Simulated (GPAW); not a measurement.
# NaTi2O3 in GPAW: the effect of functional

The system is NaTi2O3.

```
Ti Na O
1.0
     3.05763    0.00000    0.00000
    -1.52881    2.64799    0.00000
     0.00000    0.00000    7.80134
Ti Na O
2 1 3
Direct
  0.66667 0.33333 0.85188
  0.33333 0.66667 0.14813
  0.00000 0.00000 0.50000
  0.66667 0.33333 0.29437
  0.00000 0.00000 0.00000
  0.33333 0.66667 0.70563
```

The cell comes from a database or a generator and needn't be the stable form of this composition.

Alike in all runs:

- Program: GPAW 26.7.0
- Task: band structure
- Cutoff: 800 eV
- Basis: pw
- k mesh: 7 × 7 × 3
- Occupations: fermi-dirac, width 0.05 eV
- Spin: no spin polarisation

One run gave: pressure -3.5 GPa; largest force 0.24 eV/Å. Which functional did it use?
A. r2SCAN
B. PBEsol
C. LDA

A.

```csv
functional,potentials or basis,pressure (GPa),largest force (eV/Å)
PBEsol,PAW data sets generated in the run's folder for this functional,-6.3,0.33
LDA,the program's PAW data sets (release 1.2.1) made for this functional,-12.4,0.52
r2SCAN,GPAW PAW data sets (gpaw-data 1.2.1),-3.5,0.24
```

Caveats: an odd number of electrons without spin polarisation forces a metal; a magnetic or distorted state may lie lower; the PAW data sets were made with another functional, which shifts forces and pressure a little (some runs).

Not every run made on this cell is shown here.

Wall times with 6 atoms in the input: LDA band structure, 56 s on one thread of AMD EPYC 9R45 (Zen 5); PBEsol band structure, 58 s on one thread of AMD EPYC 9R45 (Zen 5); r2SCAN band structure, 5.2 min on one thread of Arm Neoverse V2. This isn't a like-for-like benchmark. The hosts were shared, so the times are rough.
